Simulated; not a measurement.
# Te2Au: properties at the relaxed cell, part 2 of 2

Aim: for Te2Au, relax it again with other functionals.

DFT PBE, scalar-relativistic, plane waves, PAW. The steps go on from the part before. Steps at another level of theory say so in their titles or inputs.

**3. Changing settings: xc rpbe, hubbard.sites [{species: Au, l: d, u_eff: 8.0}], hubbard.double_counting fll**

Contents of input.yaml:

```yaml
crystal:
  lattice:
    - [4.1248241274, 0.0, 0.0]
    - [-2.0624120637, 3.5722024805, 0.0]
    - [0.0, 0.0, 5.0540358017]
  atoms:
    - { symbol: Te, position: [0.6666666667, 0.3333333333, 0.2887789399] }
    - { symbol: Te, position: [0.3333333333, 0.6666666667, 0.7112210601] }
    - { symbol: Au, position: [0.0, 0.0, 0.0] }
basis:
  ecutwfc: 420
kpoints:
  mp_grid: { grid: [12, 12, 8] }
hamiltonian:
  xc: rpbe
  hubbard: { sites: [{ species: Au, l: d, u_eff: 8.0 }], double_counting: fll }
scf:
  occupations: { method: gaussian, width: 0.1 }
output:
  forces: true
  eigenvalues: true
  stress: true
```

Started as:

```bash
$ dft run input.yaml --threads 1 --pin off --max-ram 2560MiB --backend cpu --events-out ev --progress --plain --runs-dir out
```

The log of the run, shortened:

```text
Warning: RAYON_NUM_THREADS=1 ignored (pool sized by the plan → 1); use --threads N
Te: projections on atomic orbitals take those of the free atom [Kr] 4d10 5s2 5p4, of charge +0.00 (hamiltonian.pseudopotentials.projection_atoms); the dataset's partial waves leave at most 7.8e-6 of an orbital's norm unspanned inside its sphere
[...]
--- Forces (eV/Å), atoms counted from 1 ---
  atom   1  Te     0.00000000     0.00000000     0.82505025
  atom   2  Te    -0.00000000    -0.00000000    -0.82505025
  atom   3  Au    -0.00000000    -0.00000000     0.00000000
[...]
--- Stress (GPa, compression-positive) ---
       10.982614      -0.000000       0.000000
       -0.000000      10.982614      -0.000000
        0.000000      -0.000000       8.932691
  P = ⅓ Tr σ = 10.2993 GPa (102.993 kbar)
--- Band table (eV; the first three rows and the last of 131) ---
[...]
Occupation matrices written to <dir>
```

It took 17 s on 1 thread of Arm Neoverse V2, shared host; peak memory 0.66 GiB.

| run | ending | energy change | pressure (GPa) | gap (eV) | force (eV/Å) | cycles | time |
| --- | --- | --- | --- | --- | --- | --- | --- |
| step 2 | converged | - | 0.0 | 0.00 | 0.00 | - | 85 s |
| variant | converged | not comparable | 10.3 | 0.00 | 0.83 | 9 | 17 s |

Total energies don't compare across a change of functional; the pressure goes from 0.0 to 10.3 GPa and the largest force goes from 0.00 to 0.83 eV/Å. The Hubbard U changed too.

**4. Relaxing with PBE+D3(BJ)**

Contents of input.yaml:

```yaml
crystal:
  lattice:
    - [4.2235396149, 0.0, 0.0]
    - [-2.1117698074, 3.6576926004, 0.0]
    - [0.0, 0.0, 5.1803032353]
  atoms:
    - { symbol: Te, position: [0.6666666667, 0.3333333333, 0.2886587539] }
    - { symbol: Te, position: [0.3333333333, 0.6666666667, 0.7113412461] }
    - { symbol: Au, position: [0.0, 0.0, 0.0] }
basis:
  ecutwfc: 420
kpoints:
  mp_grid: { grid: [12, 12, 8] }
hamiltonian:
  xc: pbe
  dispersion: d3bj
scf:
  occupations: { method: gaussian, width: 0.1 }
output:
  forces: true
  stress: true
  eigenvalues: true
relax:
  adjacent_minimum: "off"
  f_tol: 0.005
  max_steps: 50
  cell: { stress_tol: 0.05 }
```

Started as:

```bash
$ dft run input.yaml --threads 1 --pin off --max-ram 2560MiB --backend cpu --events-out ev --progress --plain --runs-dir out
```

The log of the run:

```text
Warning: RAYON_NUM_THREADS=1 ignored (pool sized by the plan → 1); use --threads N
Engine: dft, aarch64-unknown-linux-gnu
Pseudopotentials: kind: paw
Pseudopotential: Te, paw, valence charge 16, recommended cutoff 420 eV (normal), Te.paw
Pseudopotential: Au, paw, valence charge 19, recommended cutoff 420 eV (normal), Au.paw
Functional definition: PBE
  parameter kappa = 0.804
  parameter beta = 0.06672455060314922
  exchange = pbe_x(kappa = kappa, mu = beta*pi^2/3)
  correlation = pbe_c(beta = beta)
Crystal: 3 atoms, lattice volume = 80.027 Å³
Basis set: ecut = 420 eV, 1535 PW (Γ), exchange–correlation on 60×60×72 points (8 copies of the dense FFT grid, shifted against one another)
Bands: 31, of which v1, the nominal top of the filled ones, is band 26 counted from 1 (25 counted from 0)
Symmetry: 12 space group operations
Space group: P-3m1 (ITA 164), of the structure as read, at distance tolerance 4.3e-5 Å
k-points: 131 of 1152
Non-local potential: Te, projectors of the file, l = 0: 2, l = 1: 2, l = 2: 2, l = 3: 2
Non-local potential: Au, projectors of the file, l = 0: 3, l = 1: 2, l = 2: 2, l = 3: 1
PAW form: soft (Blöchl's): semilocal exchange-correlation on the pseudo side does not see the compensation charge
PAW one-centre angular grid: Te, 590 points (default); XC on 64 Gauss nodes
PAW one-centre angular grid: Au, 590 points (default); XC on 64 Gauss nodes
Initial density: superposition of atomic densities (neutral atoms: chi_scale 0, normalization atom), corrected by the library's trained network
Initial wavefunctions: pseudopotential atomic-orbital guess
Functional: x = pbe(κ = 0.804, μ = 0.2195149727645171), c = pbe(β = 0.06672455060314922)
SCF iter   1: F=—  HF=-27110.982036 eV  |F-HF|=—  |Δ(HF+E_count)|=         —  Δρ=1.21e-3  dr2=8.49e-4  ethr=1.77e-3  ⟨swp⟩=6.6  Hψ=17342  notcnv=0
preconditioner: auto → LDOS  [metal: Δε(μ)=0.016 eV  Ē_g=9.255 eV  σ=0.100 eV  W_gap=0.09  n_scr=22 (ndim 8)  ℏωp=19.9 eV  f_vac=0.015  D(μ)=1.65/eV (n_scr^D=8)  β→1.0]
SCF iter   2: F=—  HF=-27110.982852 eV  |F-HF|=—  |Δ(HF+E_count)|=   8.16e-4  Δρ=5.17e-4  dr2=2.21e-4  ethr=1.67e-6  ⟨swp⟩=3.0  Hψ=8868  notcnv=0
SCF iter   3: F=—  HF=-27110.982814 eV  |F-HF|=—  |Δ(HF+E_count)|=   3.71e-5  Δρ=2.24e-4  dr2=4.76e-5  ethr=4.34e-7  ⟨swp⟩=2.0  Hψ=7140  notcnv=0
SCF iter   4: F=—  HF=-27110.982813 eV  |F-HF|=—  |Δ(HF+E_count)|=   1.79e-6  Δρ=5.32e-5  dr2=2.30e-6  ethr=9.34e-8  ⟨swp⟩=2.0  Hψ=6739  notcnv=0
iter 5 did not close the SCF: its close was put off for the readings that it lacked (scf_convergence_deferred on its scf_iter line)
SCF iter   5: F=-27110.982812 eV  HF=-27110.982812 eV  |F-HF|=2.49e-8  |Δ(HF+E_count)|=   1.72e-7  Δρ=1.14e-5  dr2=8.90e-8  ethr=4.52e-9  ⟨swp⟩=2.1  Hψ=7144  notcnv=0
SCF iter   6: F=-27110.982813 eV  HF=-27110.982813 eV  |F-HF|=1.51e-9  |Δ(HF+E_count)|=   6.35e-9  Δρ=2.25e-6  dr2=3.10e-9  ethr=1.75e-10  ⟨swp⟩=6.5  Hψ=20002  notcnv=0
SCF 1 converged in 6 iterations: F = -27110.982813 eV  dr2 = 3.10e-9
relax step   1: F+E_penalty+E_count = -27110.98281251 eV  Δ(F+E_penalty+E_count) = +0.000e0 eV  max|allowed force component| = 1.377e-2 eV/Å  Δτ_max = 0.0000 Å  P = -3.127 GPa  Ω = 80.027 Å³  (6 SCF iters, dr2 threshold 1.00e-7 eV, accepted)
Crystal: 3 atoms, lattice volume = 72.902 Å³
Basis set: ecut = 420 eV, 1409 PW (Γ), exchange–correlation on 60×60×72 points (8 copies of the dense FFT grid, shifted against one another)
Initial density: handed on by an earlier stage of this run
Initial wavefunctions: those handed on with the density
iter 1 solved again at ethr=1.99e-4 eV; its pass at ethr=3.10e-3 eV (dr2=1.02e-1 eV) is discarded
SCF iter   1: F=—  HF=-27110.996756 eV  |F-HF|=—  |Δ(HF+E_count)|=         —  Δρ=8.09e-3  dr2=1.04e-1  ethr=1.99e-4  ⟨swp⟩=1.5  Hψ=20732  notcnv=0
preconditioner: auto → Kerker (q_TF=auto, 2.571 Å⁻¹)  [metal: Δε(μ)=0.013 eV  Ē_g=9.659 eV  σ=0.100 eV  W_gap=0.07  n_scr=22 (ndim 8)  ℏωp=20.9 eV  f_vac=0.003  D(μ)=1.24/eV (n_scr^D=2)]
SCF iter   2: F=—  HF=-27110.976981 eV  |F-HF|=—  |Δ(HF+E_count)|=   1.98e-2  Δρ=3.09e-3  dr2=1.47e-2  ethr=1.99e-4  ⟨swp⟩=2.0  Hψ=4790  notcnv=0
SCF iter   3: F=—  HF=-27110.974230 eV  |F-HF|=—  |Δ(HF+E_count)|=   2.75e-3  Δρ=1.31e-3  dr2=2.00e-3  ethr=2.88e-5  ⟨swp⟩=1.9  Hψ=4510  notcnv=0
SCF iter   4: F=—  HF=-27110.973875 eV  |F-HF|=—  |Δ(HF+E_count)|=   3.55e-4  Δρ=2.35e-4  dr2=6.88e-5  ethr=3.92e-6  ⟨swp⟩=2.0  Hψ=7443  notcnv=0
SCF iter   5: F=—  HF=-27110.973882 eV  |F-HF|=—  |Δ(HF+E_count)|=   6.83e-6  Δρ=8.48e-5  dr2=1.04e-5  ethr=1.35e-7  ⟨swp⟩=2.1  Hψ=5739  notcnv=0
SCF iter   6: F=—  HF=-27110.973882 eV  |F-HF|=—  |Δ(HF+E_count)|=   3.47e-8  Δρ=2.97e-5  dr2=7.70e-7  ethr=2.04e-8  ⟨swp⟩=2.1  Hψ=6821  notcnv=0
SCF iter   7: F=-27110.973882 eV  HF=-27110.973882 eV  |F-HF|=4.30e-8  |Δ(HF+E_count)|=   2.44e-7  Δρ=1.03e-5  dr2=1.28e-7  ethr=5.88e-10  ⟨swp⟩=7.3  Hψ=18320  notcnv=0
SCF 2 converged in 7 iterations: F = -27110.973882 eV  dr2 = 1.28e-7
relax step   2: F+E_penalty+E_count = -27110.97388228 eV  Δ(F+E_penalty+E_count) = +8.930e-3 eV  max|allowed force component| = 1.399e-1 eV/Å  Δτ_max = 0.0416 Å  P = +4.147 GPa  Ω = 72.902 Å³  energy of the carried Pulay correction = +1.714e-3 eV  (7 SCF iters, dr2 threshold 3.00e-7 eV, rejected (line search))
Crystal: 3 atoms, lattice volume = 76.854 Å³
Basis set: ecut = 420 eV, 1475 PW (Γ), exchange–correlation on 60×60×72 points (8 copies of the dense FFT grid, shifted against one another)
iter 1 solved again at ethr=6.72e-5 eV; its pass at ethr=3.10e-3 eV (dr2=3.43e-2 eV) is discarded
SCF iter   1: F=—  HF=-27111.027297 eV  |F-HF|=—  |Δ(HF+E_count)|=         —  Δρ=4.48e-3  dr2=3.52e-2  ethr=6.72e-5  ⟨swp⟩=1.0  Hψ=20433  notcnv=0
preconditioner: auto → LDOS  [metal: Δε(μ)=0.021 eV  Ē_g=9.526 eV  σ=0.100 eV  W_gap=0.12  n_scr=22 (ndim 8)  ℏωp=20.3 eV  f_vac=0.012  D(μ)=1.40/eV (n_scr^D=8)  β→1.0]
SCF iter   2: F=—  HF=-27111.020739 eV  |F-HF|=—  |Δ(HF+E_count)|=   6.56e-3  Δρ=2.30e-3  dr2=4.73e-3  ethr=6.72e-5  ⟨swp⟩=2.2  Hψ=6022  notcnv=0
preconditioner: auto → Kerker (q_TF=auto, 2.548 Å⁻¹)  [metal: Δε(μ)=0.013 eV  Ē_g=9.461 eV  σ=0.100 eV  W_gap=0.07  n_scr=22 (ndim 8)  ℏωp=20.3 eV  f_vac=0.010  D(μ)=1.40/eV (n_scr^D=8)  β→0.5]
SCF iter   3: F=—  HF=-27111.019660 eV  |F-HF|=—  |Δ(HF+E_count)|=   1.08e-3  Δρ=5.50e-4  dr2=2.71e-4  ethr=9.28e-6  ⟨swp⟩=3.0  Hψ=7393  notcnv=0
SCF iter   4: F=—  HF=-27111.019618 eV  |F-HF|=—  |Δ(HF+E_count)|=   4.17e-5  Δρ=1.19e-4  dr2=1.56e-5  ethr=5.31e-7  ⟨swp⟩=2.8  Hψ=7098  notcnv=0
SCF iter   5: F=—  HF=-27111.019643 eV  |F-HF|=—  |Δ(HF+E_count)|=   2.46e-5  Δρ=3.39e-5  dr2=1.60e-6  ethr=3.06e-8  ⟨swp⟩=2.9  Hψ=7208  notcnv=0
SCF iter   6: F=—  HF=-27111.019641 eV  |F-HF|=—  |Δ(HF+E_count)|=   1.55e-6  Δρ=1.39e-5  dr2=2.45e-7  ethr=3.14e-9  ⟨swp⟩=2.0  Hψ=5555  notcnv=0
SCF iter   7: F=—  HF=-27111.019641 eV  |F-HF|=—  |Δ(HF+E_count)|=   1.12e-7  Δρ=5.71e-6  dr2=4.98e-8  ethr=4.80e-10  ⟨swp⟩=2.3  Hψ=6127  notcnv=0
SCF iter   8: F=—  HF=-27111.019641 eV  |F-HF|=—  |Δ(HF+E_count)|=   2.39e-9  Δρ=1.34e-6  dr2=1.96e-9  ethr=9.77e-11  ⟨swp⟩=2.2  Hψ=5540  notcnv=0
SCF iter   9: F=—  HF=-27111.019641 eV  |F-HF|=—  |Δ(HF+E_count)|=   1.26e-9  Δρ=5.93e-7  dr2=4.30e-10  ethr=3.84e-12  ⟨swp⟩=2.0  Hψ=6822  notcnv=0
SCF iter  10: F=—  HF=-27111.019641 eV  |F-HF|=—  |Δ(HF+E_count)|=  5.09e-11  Δρ=2.31e-7  dr2=6.26e-11  ethr=1.00e-12  ⟨swp⟩=3.0  Hψ=7595  notcnv=0
SCF iter  11: F=-27111.019641 eV  HF=-27111.019641 eV  |F-HF|=3.64e-12  |Δ(HF+E_count)|=  1.46e-11  Δρ=8.61e-8  dr2=5.86e-12  ethr=1.00e-12  ⟨swp⟩=6.2  Hψ=17046  notcnv=0
SCF 3 converged in 11 iterations: F = -27111.019641 eV  dr2 = 5.86e-12
relax step   3: F+E_penalty+E_count = -27111.01964136 eV  Δ(F+E_penalty+E_count) = -3.683e-2 eV  max|allowed force component| = 2.319e-2 eV/Å  Δτ_max = 0.0126 Å  P = -0.346 GPa  Ω = 76.854 Å³  energy of the carried Pulay correction = +7.440e-4 eV  (11 SCF iters, accepted)
Crystal: 3 atoms, lattice volume = 76.438 Å³
iter 1 solved again at ethr=4.61e-7 eV; its pass at ethr=3.10e-3 eV (dr2=2.35e-4 eV) is discarded
SCF iter   1: F=—  HF=-27111.020285 eV  |F-HF|=—  |Δ(HF+E_count)|=         —  Δρ=4.27e-4  dr2=3.10e-4  ethr=4.61e-7  ⟨swp⟩=2.1  Hψ=19765  notcnv=0
preconditioner: auto → Kerker (q_TF=auto, 2.550 Å⁻¹)  [metal: Δε(μ)=0.008 eV  Ē_g=9.494 eV  σ=0.100 eV  W_gap=0.05  n_scr=22 (ndim 8)  ℏωp=20.4 eV  f_vac=0.008  D(μ)=1.37/eV (n_scr^D=8)]
SCF iter   2: F=—  HF=-27111.020229 eV  |F-HF|=—  |Δ(HF+E_count)|=   5.60e-5  Δρ=1.76e-4  dr2=4.80e-5  ethr=4.61e-7  ⟨swp⟩=2.0  Hψ=4701  notcnv=0
SCF iter   3: F=—  HF=-27111.020230 eV  |F-HF|=—  |Δ(HF+E_count)|=   1.45e-6  Δρ=7.33e-5  dr2=7.10e-6  ethr=9.41e-8  ⟨swp⟩=1.9  Hψ=4292  notcnv=0
SCF iter   4: F=-27111.020229 eV  HF=-27111.020229 eV  |F-HF|=8.30e-8  |Δ(HF+E_count)|=   1.02e-6  Δρ=1.51e-5  dr2=2.70e-7  ethr=5.88e-10  ⟨swp⟩=5.4  Hψ=20831  notcnv=0
SCF 4 converged in 4 iterations: F = -27111.020229 eV  dr2 = 2.70e-7
relax step   4: F+E_penalty+E_count = -27111.02022906 eV  Δ(F+E_penalty+E_count) = -5.877e-4 eV  max|allowed force component| = 2.840e-3 eV/Å  Δτ_max = 0.0042 Å  P = +0.042 GPa  Ω = 76.438 Å³  energy of the carried Pulay correction = +8.438e-4 eV  (4 SCF iters, dr2 threshold 3.00e-7 eV, accepted)
Initial wavefunctions: pseudopotential atomic-orbital guess (no wavefunctions were taken with the density)
iter 1 solved again at ethr=7.12e-8 eV; its pass at ethr=3.10e-3 eV (dr2=3.63e-5 eV) is discarded
SCF iter   1: F=—  HF=-27111.019332 eV  |F-HF|=—  |Δ(HF+E_count)|=         —  Δρ=7.51e-5  dr2=9.91e-7  ethr=7.12e-8  ⟨swp⟩=4.0  Hψ=27908  notcnv=0
preconditioner: auto → Kerker (q_TF=auto, 2.550 Å⁻¹)  [metal: Δε(μ)=0.008 eV  Ē_g=9.499 eV  σ=0.100 eV  W_gap=0.05  n_scr=22 (ndim 8)  ℏωp=20.4 eV  f_vac=0.008  D(μ)=1.37/eV (n_scr^D=8)]
SCF iter   2: F=—  HF=-27111.019343 eV  |F-HF|=—  |Δ(HF+E_count)|=   1.05e-5  Δρ=3.82e-5  dr2=2.94e-7  ethr=1.94e-9  ⟨swp⟩=2.0  Hψ=7173  notcnv=0
SCF iter   3: F=—  HF=-27111.019343 eV  |F-HF|=—  |Δ(HF+E_count)|=   2.70e-7  Δρ=8.74e-6  dr2=4.94e-8  ethr=5.76e-10  ⟨swp⟩=2.7  Hψ=7458  notcnv=0
SCF iter   4: F=—  HF=-27111.019343 eV  |F-HF|=—  |Δ(HF+E_count)|=   1.46e-8  Δρ=2.11e-6  dr2=8.55e-9  ethr=9.68e-11  ⟨swp⟩=2.1  Hψ=5380  notcnv=0
SCF iter   5: F=—  HF=-27111.019343 eV  |F-HF|=—  |Δ(HF+E_count)|=  8.99e-10  Δρ=7.49e-7  dr2=4.78e-10  ethr=1.68e-11  ⟨swp⟩=2.0  Hψ=5333  notcnv=0
SCF iter   6: F=—  HF=-27111.019343 eV  |F-HF|=—  |Δ(HF+E_count)|=  9.82e-11  Δρ=2.43e-7  dr2=5.60e-11  ethr=1.00e-12  ⟨swp⟩=2.0  Hψ=6887  notcnv=0
SCF iter   7: F=-27111.019343 eV  HF=-27111.019343 eV  |F-HF|=3.64e-12  |Δ(HF+E_count)|=  1.09e-11  Δρ=7.44e-8  dr2=8.13e-12  ethr=1.00e-12  ⟨swp⟩=6.4  Hψ=18157  notcnv=0
SCF 5 converged in 7 iterations: F = -27111.019343 eV  dr2 = 8.13e-12
relax step   5: F+E_penalty+E_count = -27111.01934299 eV  Δ(F+E_penalty+E_count) = +8.861e-4 eV  max|allowed force component| = 2.657e-3 eV/Å  Δτ_max = 0.0000 Å  P = +0.045 GPa  Ω = 76.438 Å³  stress off target by 4.87e-2 GPa  SCF on the basis re-selected at this cell (its energy is not comparable with the rows above)  (7 SCF iters)
basis re-selected at this cell: Δ(F+E_penalty+E_count) = +8.861e-4 eV, ΔP = +0.003 GPa vs the last step (what re-selecting the basis moved, of the pressure what is left beyond the Pulay correction that the steps carried, after the strain that the cell walked since its last selection, with what the two solves' SCF thresholds leave and, on support functions, any second-order correction that the steps lacked; it is no measure of the basis error at this ecutwfc). This SCF's stress stands 4.87e-2 GPa from its target on what of the cell is left free (relax.cell.stress_tol is 5.00e-2 GPa) and its largest allowed force component is 2.66e-3 eV/Å (relax.f_tol is 5.00e-3 eV/Å): within both
SCF converged after 7 iterations
Free energy (F): -27111.019343 eV
Harris-Foulkes:  -27111.019343 eV  (|F-HF|=3.64e-12)
Internal energy: -27111.012498 eV  (E = F + TS)
E sigma→0 (E₀):  -27111.015921 eV
Entropy (-TS):   -0.006845 eV (-2.282 meV/atom)
Fermi energy:    12.976617 eV
--- Per-component energies (eV) ---
  E_band       = -764.890963
  E_kinetic    = 966.311986
  E_local      = -4515.229505  (includes V_loc(G=0)·N_el)
  E_nonlocal   = -548.020083
  E_hartree    = 2468.526323
  E_xc         = -477.534765
  E_vxc        = -484.810974  (∫ρ·V_xc dr)
  E_paw        = -19030.478415  (= ΣΔE_a)
  E_vpaw       = -1120.195878  (= ΣTr[D̂ρ^β])
  E_aug_tail   = 0.000944  (compensation charges beyond the density's cutoff)
  E_ewald      = -5972.991297
  E_disp       = -1.597686  (pairwise vdW)
  E_smearing   = -0.006845  (= −TS)
  E_closure    = 0.000000  (closes the sum)
  Σ components = -27111.019343   (vs F -27111.019343, Δ=0.00e0)
--- Forces (eV/Å), atoms counted from 1 ---
  atom   1  Te     0.00000000     0.00000000    -0.00265740
  atom   2  Te     0.00000000    -0.00000000     0.00265740
  atom   3  Au    -0.00000000     0.00000000     0.00000000
  max |Σ_I F_I| component: 1.16e-18 eV/Å
--- Stress (GPa, compression-positive) ---
        0.048728      -0.000000      -0.000000
       -0.000000       0.048728      -0.000000
       -0.000000      -0.000000       0.036602
  P = ⅓ Tr σ = 0.0447 GPa (0.447 kbar)
--- Band table (eV; the first three rows and the last of 131) ---
  k-point 0: bands = ["-93.1026", "-44.5493", "-44.5493", "-44.5014", "-24.3992", "-24.3992", "-24.3919", "-24.3775", "-24.3745", "-24.3745", "-24.3617", "-24.3617", "-24.3520", "-24.3520", "-0.6531", "2.9193", "6.5179", "7.2170", "7.2170", "8.3947", "8.3947", "9.2887", "12.5570", "12.5570", "12.5635", "12.5635", "13.9477", "15.9605", "16.2952", "18.9050", "18.9050"]
  k-point 1: bands = ["-93.1026", "-44.5492", "-44.5492", "-44.5014", "-24.3989", "-24.3989", "-24.3919", "-24.3775", "-24.3751", "-24.3751", "-24.3613", "-24.3613", "-24.3521", "-24.3521", "-0.5756", "2.6401", "6.8178", "7.2323", "7.2323", "8.3893", "8.3893", "9.3474", "12.0790", "12.0790", "13.1024", "13.1024", "13.6524", "15.7415", "16.8210", "18.7442", "18.7442"]
  k-point 2: bands = ["-93.1026", "-44.5493", "-44.5493", "-44.5014", "-24.3981", "-24.3981", "-24.3920", "-24.3774", "-24.3765", "-24.3765", "-24.3606", "-24.3606", "-24.3523", "-24.3523", "-0.3483", "2.0246", "7.2700", "7.2700", "7.4432", "8.3775", "8.3775", "9.5649", "11.6892", "11.6892", "12.8589", "13.6640", "13.6640", "15.9652", "17.4403", "18.3549", "18.3549"]
  k-point 130: bands = ["-93.1026", "-44.5500", "-44.5500", "-44.5013", "-24.3968", "-24.3872", "-24.3872", "-24.3767", "-24.3767", "-24.3682", "-24.3671", "-24.3623", "-24.3623", "-24.3537", "1.5517", "1.5517", "7.1151", "7.1151", "7.7405", "8.3359", "8.3359", "8.5148", "8.5817", "9.3613", "9.3613", "15.3383", "15.3383", "18.1341", "19.2004", "19.4875", "19.4875"]
--- Relaxed structure (4 steps of the walk, 3 accepted, 1 SCFs on fresh bases) ---
  F+E_penalty+E_count = -27111.01934299 eV   max|allowed force component| = 2.657e-3 eV/Å   (the final SCF, on the basis selected at the relaxed cell)
  cell:  # Å, volume = 76.4379 Å³
    - [4.16614356618107, -2.8475198232943303e-11, -2.4964678511093947e-18]
    - [-2.0830717830658747, 3.60798616414014, 4.9929357021596796e-18]
    - [-3.0619957819587714e-18, 5.303532266914185e-18, 5.085221244737548]
  atoms:
    - { symbol: Te, position: [0.6666666666666666, 0.33333333333333337, 0.2919181249824765] }
    - { symbol: Te, position: [0.33333333333333326, 0.6666666666666667, 0.7080818750175236] }
    - { symbol: Au, position: [-3.0867083362664725e-35, -1.1700940424760129e-35, 1.2392646124544884e-35] }
```

Run time: 73 s. Hardware: 1 thread of Arm Neoverse V2, shared host; peak memory 0.52 GiB.

Relaxation path:

```csv
step,E - E(step 1) (eV/cell),largest force component (eV/Å),pressure (GPa),volume (Å³)
1,0.0000,0.0138,-3.13,80.03
2,0.0089,0.1399,4.15,72.90
3,-0.0368,0.0232,-0.35,76.85
4,-0.0374,0.0028,0.04,76.44
5,-0.0365,0.0027,0.04,76.44
```

Step 1 is the start. Step 5 repeats the geometry before it on a plane-wave basis chosen anew for that cell, so its energy need not be comparable with the rows above. Step 2 was tried and not accepted.

|  | before | after | change |
| --- | --- | --- | --- |
| a (Å) | 4.224 | 4.166 | -1.4 % |
| b (Å) | 4.224 | 4.166 | -1.4 % |
| c (Å) | 5.180 | 5.085 | -1.8 % |
| volume (Å³/atom) | 26.68 | 25.48 | -4.5 % |
| shortest distance (Å) | 2.860 | 2.827 | -1.2 % |
| space group (0.01 Å) | P-3m1 | P-3m1 | same |

Forces and stress were held to the start's 12 operations: a distortion of lower symmetry was not tested.

**5. Changing settings: occupations.method tetrahedron_uncorrected, n_extra_bands 2, width left out**

Edit input.yaml of step 4 so:

```diff
@@ -17,7 +17,8 @@
 scf:
-  occupations: { method: gaussian, width: 0.1 }
+  occupations: { method: tetrahedron_uncorrected }
+  n_extra_bands: 2
 output:
   forces: true
+  eigenvalues: true
   stress: true
-  eigenvalues: true
 relax:
```

Started as:

```bash
$ dft run input.yaml --threads 1 --pin off --max-ram 2560MiB --backend cpu --events-out ev --progress --plain --runs-dir out
```

The log of the run, shortened:

```text
Warning: relax: with tetrahedron occupations the Hellmann–Feynman forces and the energy need not agree along the walk (scf.occupations.method in the input reference, under Limitations); prefer a smearing scheme for the relaxation and re-run the relaxed geometry with tetrahedron [...]
Warning: RAYON_NUM_THREADS=1 ignored (pool sized by the plan → 1); use --threads N
scf.n_extra_bands = 2 over 26 filled bands (N_el = 51.0): the run solves 28 bands
[...]
Pseudopotentials: kind: paw
Pseudopotential: Te, paw, valence charge 16, recommended cutoff 420 eV (normal), Te.paw
[...]
  F+E_penalty+E_count = -27110.93346433 eV   max|allowed force component| = 2.751e-5 eV/Å   (the final SCF, on the basis selected at the relaxed cell)
  cell:  # Å, volume = 76.7187 Å³
    - [4.169917921230657, -2.85009961615079e-11, -2.2841879948662618e-18]
    - [-2.084958960590646, 3.6112548514959975, 4.568375989678451e-18]
    - [-2.8016279089567467e-18, 4.852561882216054e-18, 5.094662992269242]
  atoms:
    - { symbol: Te, position: [0.6666666666666665, 0.3333333333333333, 0.29076484968082433] }
    - { symbol: Te, position: [0.3333333333333333, 0.6666666666666667, 0.7092351503191758] }
    - { symbol: Au, position: [-1.715071042267815e-35, -5.484815824127474e-36, -1.5490807655681105e-36] }
```

It took 58 s on 1 thread of Arm Neoverse V2, shared host; peak memory 0.5 GiB.

| run | ending | energy change | pressure (GPa) | gap (eV) | force (eV/Å) | cycles | time |
| --- | --- | --- | --- | --- | --- | --- | --- |
| step 4 | converged | 0 | 0.0 | 0.00 | 0.00 | - | 73 s |
| variant | converged | +27.5 meV/atom (σ→0) | 0.0 | 0.00 | 0.00 | 37 | 58 s |

Changing the smearing and band count moves the energy by +27.5 meV/atom (σ→0 values), and the final volume goes from 76.44 to 76.72 Å³.

**6. Relaxed cells side by side**

Lengths are those of the vectors of the cell that was run.

```
functional  a (Å)  b (Å)  c (Å)  volume (Å³/atom)  against the listed cell  gap on the mesh (eV)
       PBE  4.224  4.224  5.180             26.68                  +11.1 %                  0.00
       LDA  4.125  4.125  5.054             24.82                   +3.4 %                  0.00
PBE+D3(BJ)  4.166  4.166  5.085             25.48                   +6.1 %                  0.00
```

**7. Outcome**

This closing draws on all 2 parts.

| quantity | value |
| --- | --- |
| step 3, run with xc rpbe, hubbard.sites [{species: Au, l: d, u_eff: 8.0}], hubbard.double_counting fll (against step 2) | converged; the pressure goes from 0.0 to 10.3 GPa; the largest force goes from 0.00 to 0.83 eV/Å |
| step 5, run with occupations.method tetrahedron_uncorrected, n_extra_bands 2, width left out (against step 4) | +27.5 meV/atom; the final volume goes from 76.44 to 76.72 Å³ |

The volumes rise in the order LDA, PBE+D3(BJ), PBE, over 7.5 %. LDA comes nearest to the reported cell (+3.4 %). The runs treat Au, Te without spin-orbit coupling.
